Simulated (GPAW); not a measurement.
# GaGe3 (Pm-3m) in GPAW: a series of runs, part 2 of 2

GPAW 26.7.0.

### Step 3. Relaxation of cell and atoms, PBEsol, target pressure 20 GPa, at which the enthalpy is minimised

Contents of run.py:

```python
from ase import Atoms
from ase.filters import FrechetCellFilter
from ase.io import write
from ase.optimize import BFGS
from ase.units import GPa
from gpaw import GPAW, PW, setup_paths

setup_paths.insert(0, '.')

atoms = Atoms(['Ge', 'Ge', 'Ge', 'Ga'],
              cell=[[4.278466, 0.0, 0.0],
                    [0.0, 4.278466, 0.0],
                    [0.0, 0.0, 4.278466]],
              scaled_positions=[[0.5, 0.5, 0.0],
                                [0.5, 0.0, 0.5],
                                [0.0, 0.5, 0.5],
                                [0.0, 0.0, 0.0]],
              pbc=True)

calc = GPAW(mode=PW(600),
            xc='PBEsol',
            kpts={'size': (6, 6, 6), 'gamma': True},
            occupations={'name': 'fermi-dirac', 'width': 0.05},
            nbands=18,
            convergence={'density': 1e-05, 'forces': 0.0001},
            maxiter=150,
            txt='gpaw.txt')
atoms.calc = calc
opt = BFGS(FrechetCellFilter(atoms, scalar_pressure=20 * GPa), trajectory='relax.traj', logfile='-')
done = opt.run(fmax=0.02, steps=60)
calc.write('gs.gpw')
write('result.traj', atoms)
print('Converged:', done)
print('Cell:', atoms.cell.cellpar().round(4))
print('Volume:', round(atoms.get_volume(), 4))
print(atoms.get_scaled_positions().round(5))
```

Potentials or basis: PAW data sets generated in the run's folder for this functional, pw.

On the command line:

```console
> gpaw-setup -f PBEsol Ga Ge
> OMP_NUM_THREADS=1 python run.py
```

gpaw.txt:

```text
__  _  _
 | _ |_)|_||  |
 |__||  | ||/\| - 26.7.0

Input parameters:
  mode=PW(ecut=600.0),
  convergence={'density': 1e-05, 'forces': 0.0001},
  kpts=MonkhorstPack(size=(6, 6, 6), gamma=True),
  maxiter=150,
  nbands=18,
  occupations=Occupations(name='fermi-dirac', width=0.05),
  xc=XC(name='PBEsol')

Diagonalizing LCAO Hamiltonian
Converting LCAO to pw mode
    .----------.
   /|          |
  / |          |
 *  |          |
 | Ge          |
 |  .----------.
 | /   Gee    /
 |/          /
 Ga---------*

Atoms  # Å, Bohr magnetons
|   | symbol |        x |        y |        z |    initial magnetic moments |
|---|--------|----------|----------|----------|-----------------------------|
| 0 |     Ge | 2.139233 | 2.139233 | 0.000000 | ( 0.0000,  0.0000,  0.0000) |
| 1 |     Ge | 2.139233 | 0.000000 | 2.139233 | ( 0.0000,  0.0000,  0.0000) |
| 2 |     Ge | 0.000000 | 2.139233 | 2.139233 | ( 0.0000,  0.0000,  0.0000) |
| 3 |     Ga | 0.000000 | 0.000000 | 0.000000 | ( 0.0000,  0.0000,  0.0000) |

Unit cell  # Å
| periodic |        x |        y |        z |  lengths |    angles |
|----------|----------|----------|----------|----------|-----------|
|      yes | 4.278466 | 0.000000 | 0.000000 | 4.278466 | 90.000000 |
|      yes | 0.000000 | 4.278466 | 0.000000 | 4.278466 | 90.000000 |
|      yes | 0.000000 | 0.000000 | 4.278466 | 4.278466 | 90.000000 |

[... 1355 lines left out ...]
|         x |         y |         z |
|-----------|-----------|-----------|
| -0.123381 |  0.000000 |  0.000000 |
|  0.000000 | -0.123381 |  0.000000 |
|  0.000000 |  0.000000 | -0.123381 |

Forces  # eV/Ang
|        x |       y |        z |
|----------|---------|----------|
| -0.00000 | 0.00000 | -0.00000 |  # Ge   0
|  0.00000 | 0.00000 |  0.00000 |  # Ge   1
| -0.00000 | 0.00000 |  0.00000 |  # Ge   2
| -0.00000 | 0.00000 | -0.00000 |  # Ga   3

Interpolating wave functions to new cell
[... 6 lines left out ...]
Atoms  # Å, Bohr magnetons
|   | symbol |        x |         y |        z |    initial magnetic moments |
|---|--------|----------|-----------|----------|-----------------------------|
| 0 |     Ge | 1.969159 |  1.969159 | 0.000000 | ( 0.0000,  0.0000,  0.0000) |
| 1 |     Ge | 1.969159 | -0.000000 | 1.969159 | ( 0.0000,  0.0000,  0.0000) |
| 2 |     Ge | 0.000000 |  1.969159 | 1.969159 | ( 0.0000,  0.0000,  0.0000) |
| 3 |     Ga | 0.000000 |  0.000000 | 0.000000 | ( 0.0000,  0.0000,  0.0000) |

Unit cell  # Å
| periodic |        x |         y |         z |  lengths |    angles |
|----------|----------|-----------|-----------|----------|-----------|
|      yes | 3.938318 | -0.000000 | -0.000000 | 3.938318 | 90.000000 |
|      yes | 0.000000 |  3.938318 |  0.000000 | 3.938318 | 90.000000 |
|      yes | 0.000000 | -0.000000 |  3.938318 | 3.938318 | 90.000000 |

Number of symmetries: 48
Symmetry operations  # r_c * U_cc + t_c -> r_c
|    | kind |            matrix            |
|----|------|------------------------------|
|  0 |  E   |  1, 0, 0,  0, 1, 0,  0, 0, 1 |
|  1 |  σ   |  1, 0, 0,  0, 1, 0,  0, 0,-1 |
|  2 |  σ   |  1, 0, 0,  0, 0, 1,  0, 1, 0 |
|  3 |  C4  |  1, 0, 0,  0, 0, 1,  0,-1, 0 |
|  4 |  C4  |  1, 0, 0,  0, 0,-1,  0, 1, 0 |
|  5 |  σ   |  1, 0, 0,  0, 0,-1,  0,-1, 0 |
|  6 |  σ   |  1, 0, 0,  0,-1, 0,  0, 0, 1 |
|  7 |  C2  |  1, 0, 0,  0,-1, 0,  0, 0,-1 |
|  8 |  σ   |  0, 1, 0,  1, 0, 0,  0, 0, 1 |
[... 226 lines left out ...]
Stress tensor  # eV/Ang^3
|         x |         y |         z |
|-----------|-----------|-----------|
| -0.124805 |  0.000000 |  0.000000 |
|  0.000000 | -0.124805 |  0.000000 |
|  0.000000 |  0.000000 | -0.124805 |

Forces  # eV/Ang
|        x |        y |       z |
|----------|----------|---------|
|  0.00000 | -0.00000 | 0.00000 |  # Ge   0
| -0.00000 |  0.00000 | 0.00000 |  # Ge   1
| -0.00000 |  0.00000 | 0.00000 |  # Ge   2
|  0.00000 |  0.00000 | 0.00000 |  # Ga   3

# Writing to gs.gpw (mode='')
```

stdout:

```text
Step          Energy          fmax
BFGS:    0       -7.455191        2.895716
BFGS:    1       -7.796240        2.605022
BFGS:    2       -8.885725        0.954339
BFGS:    3       -9.005511        0.298323
BFGS:    4       -9.017177        0.022159
BFGS:    5       -9.017215        0.000387
Converged: True
Cell: [ 3.9383  3.9383  3.9383 90.     90.     90.    ]
Volume: 61.0847
[[0.5 0.5 0. ]
 [0.5 0.  0.5]
 [0.  0.5 0.5]
 [0.  0.  0. ]]
```

Wall time 86 s (1 thread of Arm Neoverse V1, shared host); peak memory 0.21 GiB.

Results:

```yaml
Free_energy: -16.6424 eV
Relaxed_volume: 15.27 Å³/atom
Relaxed_cell: a = 3.938 Å, b = 3.938 Å, c = 3.938 Å, α = 90.00°, β = 90.00°, γ = 90.00°
Space_group_after_relaxing_to_0.05_Å: Pm-3m (No. 221)
Energy_change_on_relaxing_the_enthalpy_is_what_falls: +146.9 meV/atom
Ionic_steps: 6
Pressure_after_relaxing: 20.0 GPa
Band_gap_on_the_k_mesh: none (metal or under the smearing width)
```

The path:
| step | energy change (eV) | largest force (eV/Å) | pressure (GPa) | volume (Å³) |
| --- | --- | --- | --- | --- |
| 1 | 0.0000 | 0.0000 | -3.70 | 78.32 |
| 2 | -0.0422 | 0.0000 | -1.99 | 75.93 |
| 3 | 0.1889 | 0.0000 | 10.64 | 65.35 |
| 4 | 0.7446 | 0.0000 | 23.19 | 59.92 |
| 5 | 0.5768 | 0.0000 | 19.77 | 61.17 |
| 6 | 0.5877 | 0.0000 | 20.00 | 61.08 |

Final structure:
```
Ge Ga
1.0
     3.93832    0.00000    0.00000
     0.00000    3.93832    0.00000
     0.00000    0.00000    3.93832
Ge Ga
3 1
Direct
  0.50000 0.50000 0.00000
  0.50000 0.00000 0.50000
  0.00000 0.50000 0.50000
  0.00000 0.00000 0.00000
```

Caveat: the real-space grid changes only in steps as the cell moves; the volume moved by over 15 % at a fixed basis, so the end points are rough.

### Step 4. Relaxation of cell and atoms, PBEsol, target pressure 30 GPa, at which the enthalpy is minimised

run.py, as its differences from that of step 3:

```diff
@@ -28,3 +28,3 @@
 atoms.calc = calc
-opt = BFGS(FrechetCellFilter(atoms, scalar_pressure=20 * GPa), trajectory='relax.traj', logfile='-')
+opt = BFGS(FrechetCellFilter(atoms, scalar_pressure=30 * GPa), trajectory='relax.traj', logfile='-')
 done = opt.run(fmax=0.02, steps=60)
```

On the command line:

```console
> gpaw-setup -f PBEsol Ga Ge
> OMP_NUM_THREADS=1 python run.py
```

Wall time 86 s (1 thread of Arm Neoverse V1, shared host); peak memory 0.2 GiB.

The run converged. Its results:

```
Free energy                                            : -16.1265 eV
Relaxed volume                                         : 14.44 Å³/atom
Relaxed cell                                           : a = 3.865 Å, b = 3.865 Å, c = 3.865 Å, α = 90.00°, β = 90.00°, γ = 90.00°
Space group after relaxing (to 0.05 Å)                 : Pm-3m (No. 221)
Energy change on relaxing (the enthalpy is what falls) : +275.9 meV/atom
Ionic steps                                            : 6
Pressure after relaxing                                : 30.0 GPa
Band gap on the k mesh                                 : none (metal or under the smearing width)
```

The path:
| step | energy change (eV) | largest force (eV/Å) | pressure (GPa) | volume (Å³) |
| --- | --- | --- | --- | --- |
| 1 | 0.0000 | 0.0000 | -3.70 | 78.32 |
| 2 | -0.0517 | 0.0000 | -1.19 | 74.94 |
| 3 | 0.2491 | 0.0000 | 12.23 | 64.50 |
| 4 | 1.5051 | 0.0000 | 37.09 | 55.83 |
| 5 | 1.0696 | 0.0000 | 29.36 | 57.94 |
| 6 | 1.1035 | 0.0000 | 29.98 | 57.75 |

Final structure:
```cif
data_structure
_symmetry_space_group_name_H-M 'P 1'
_symmetry_Int_Tables_number 1
_cell_length_a 3.8654
_cell_length_b 3.8654
_cell_length_c 3.8654
_cell_angle_alpha 90.000
_cell_angle_beta 90.000
_cell_angle_gamma 90.000
_cell_volume 57.75
loop_
_atom_site_label
_atom_site_type_symbol
_atom_site_fract_x
_atom_site_fract_y
_atom_site_fract_z
_atom_site_occupancy
Ge1 Ge 0.50000 0.50000 0.00000 1
Ge2 Ge 0.50000 0.00000 0.50000 1
Ge3 Ge 0.00000 0.50000 0.50000 1
Ga1 Ga 0.00000 0.00000 0.00000 1
```

Levels at points of the mesh, in eV from the Fermi level:
| k point | band 4 | band 5 | band 6 | band 7 | band 8 | band 9 | band 10 | band 11 | band 12 | band 13 |
| --- | --- | --- | --- | --- | --- | --- | --- | --- | --- | --- |
| (0.00, 0.00, 0.00) | -5.26 | -5.14 | -5.14 | -3.19 | 3.33 | 3.33 | 3.33 | 4.35 | 4.35 | 4.35 |
| (0.50, 0.00, 0.00) | -2.80 | -2.80 | -2.30 | -2.14 | -2.14 | -0.58 | -0.44 | 6.10 | 6.10 | 6.95 |
| (0.50, 0.50, 0.00) | -8.97 | -0.30 | -0.18 | 0.02 | 0.02 | 0.35 | 0.35 | 1.38 | 1.54 | 8.24 |
| (0.50, 0.50, 0.50) | -7.37 | -6.79 | -6.79 | -6.79 | -5.90 | 9.10 | 9.10 | 9.22 | 9.22 | 9.22 |

Caveat: the real-space grid changes only in steps as the cell moves; the volume moved by over 15 % at a fixed basis, so the end points are rough.

### Step 5. Summary

| cell | target pressure | gap on the mesh (eV) | pressure (GPa) |
| --- | --- | --- | --- |
| relaxed to 10 GPa | 10 GPa | none | 10.2 |
| relaxed to 20 GPa | 20 GPa | none | 20.0 |
| relaxed to 30 GPa | 30 GPa | none | 30.0 |

Alike in all rows: task relaxation of cell and atoms; level PBEsol; potentials or basis PAW data sets generated in the run's folder for this functional, pw; no spin polarisation; k mesh 6 × 6 × 6; cutoff (eV) 600; smearing fermi-dirac 0.05 eV.

Caveats: the real-space grid changes only in steps as the cell moves; the volume moved by over 15 % at a fixed basis, so the end points are rough.

Total energies depend on the potentials used, so only differences within one code and one set of settings carry meaning.
